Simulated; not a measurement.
Crystal: LiRh.

```xyz
2
Lattice="2.6523 0.0000 0.0000 -1.3262 2.2970 0.0000 0.0000 0.0000 4.3266" Properties=species:S:1:pos:R:3 pbc="T T T"
Rh    1.3262    0.7657    0.0000
Li    0.0000    0.0000    2.1633
```

The cell comes from a database or a generator and needn't be the stable form of this composition.

| Item | Value |
| --- | --- |
| Program | unnamed code |
| Task | relaxation of cell and atoms |
| Functional | HSEsol |
| Potentials or basis | built-in PAW |
| Cutoff | 420 eV (not typed: the program's choice for these potentials) |
| k mesh | 6 × 6 × 3 |
| Occupations | fermi-dirac, width 0.05 eV |
| Spin | no spin polarisation |

At the start: volume 13.18 Å³/atom.

Q: Where does the relaxation end?

A: It ends after 5 steps and the volume is 12.57 Å³/atom (-4.6 %); space group P-6m2 (No. 187, to 0.05 Å).

Step by step:
```
step  energy change (eV)  largest force (eV/Å)  volume (Å³)
   1              0.0000                0.0000        26.36
   2             -0.0176                0.0000        24.74
   3             -0.0232                0.0000        25.18
   4             -0.0232                0.0000        25.15
   5             -0.0228                0.0000        25.15
```

Final structure:
```xyz
2
Lattice="2.6131 0.0000 0.0000 -1.3066 2.2630 0.0000 0.0000 0.0000 4.2521" Properties=species:S:1:pos:R:3 pbc="T T T"
Rh    1.3066    0.7543    0.0000
Li    0.0000    0.0000    2.1261
```

Caveat: the k mesh is coarse (spacing up to 0.48 Å⁻¹), so the values aren't converged, least of all with exact exchange; the plane-wave basis is chosen anew once the cell has moved, so the energies of steps on either side of that aren't comparable; the PAW data sets come from PBE, with cores solved anew for the run's functional, which leaves a small shift of forces and pressure.

Timing: the HSEsol cell relaxation behind this (2 atoms in its input) needed 73 s (wall time) on 2 threads of Intel Xeon at 2.5 GHz (Skylake/Cascade Lake), with a peak memory of 0.67 GiB. The command was `dft run input.yaml --threads 2 --pin off --max-ram 5632MiB --backend cpu --events-out ev --progress --plain --runs-dir out`. The host was shared, so the time is rough. The program was a development build.
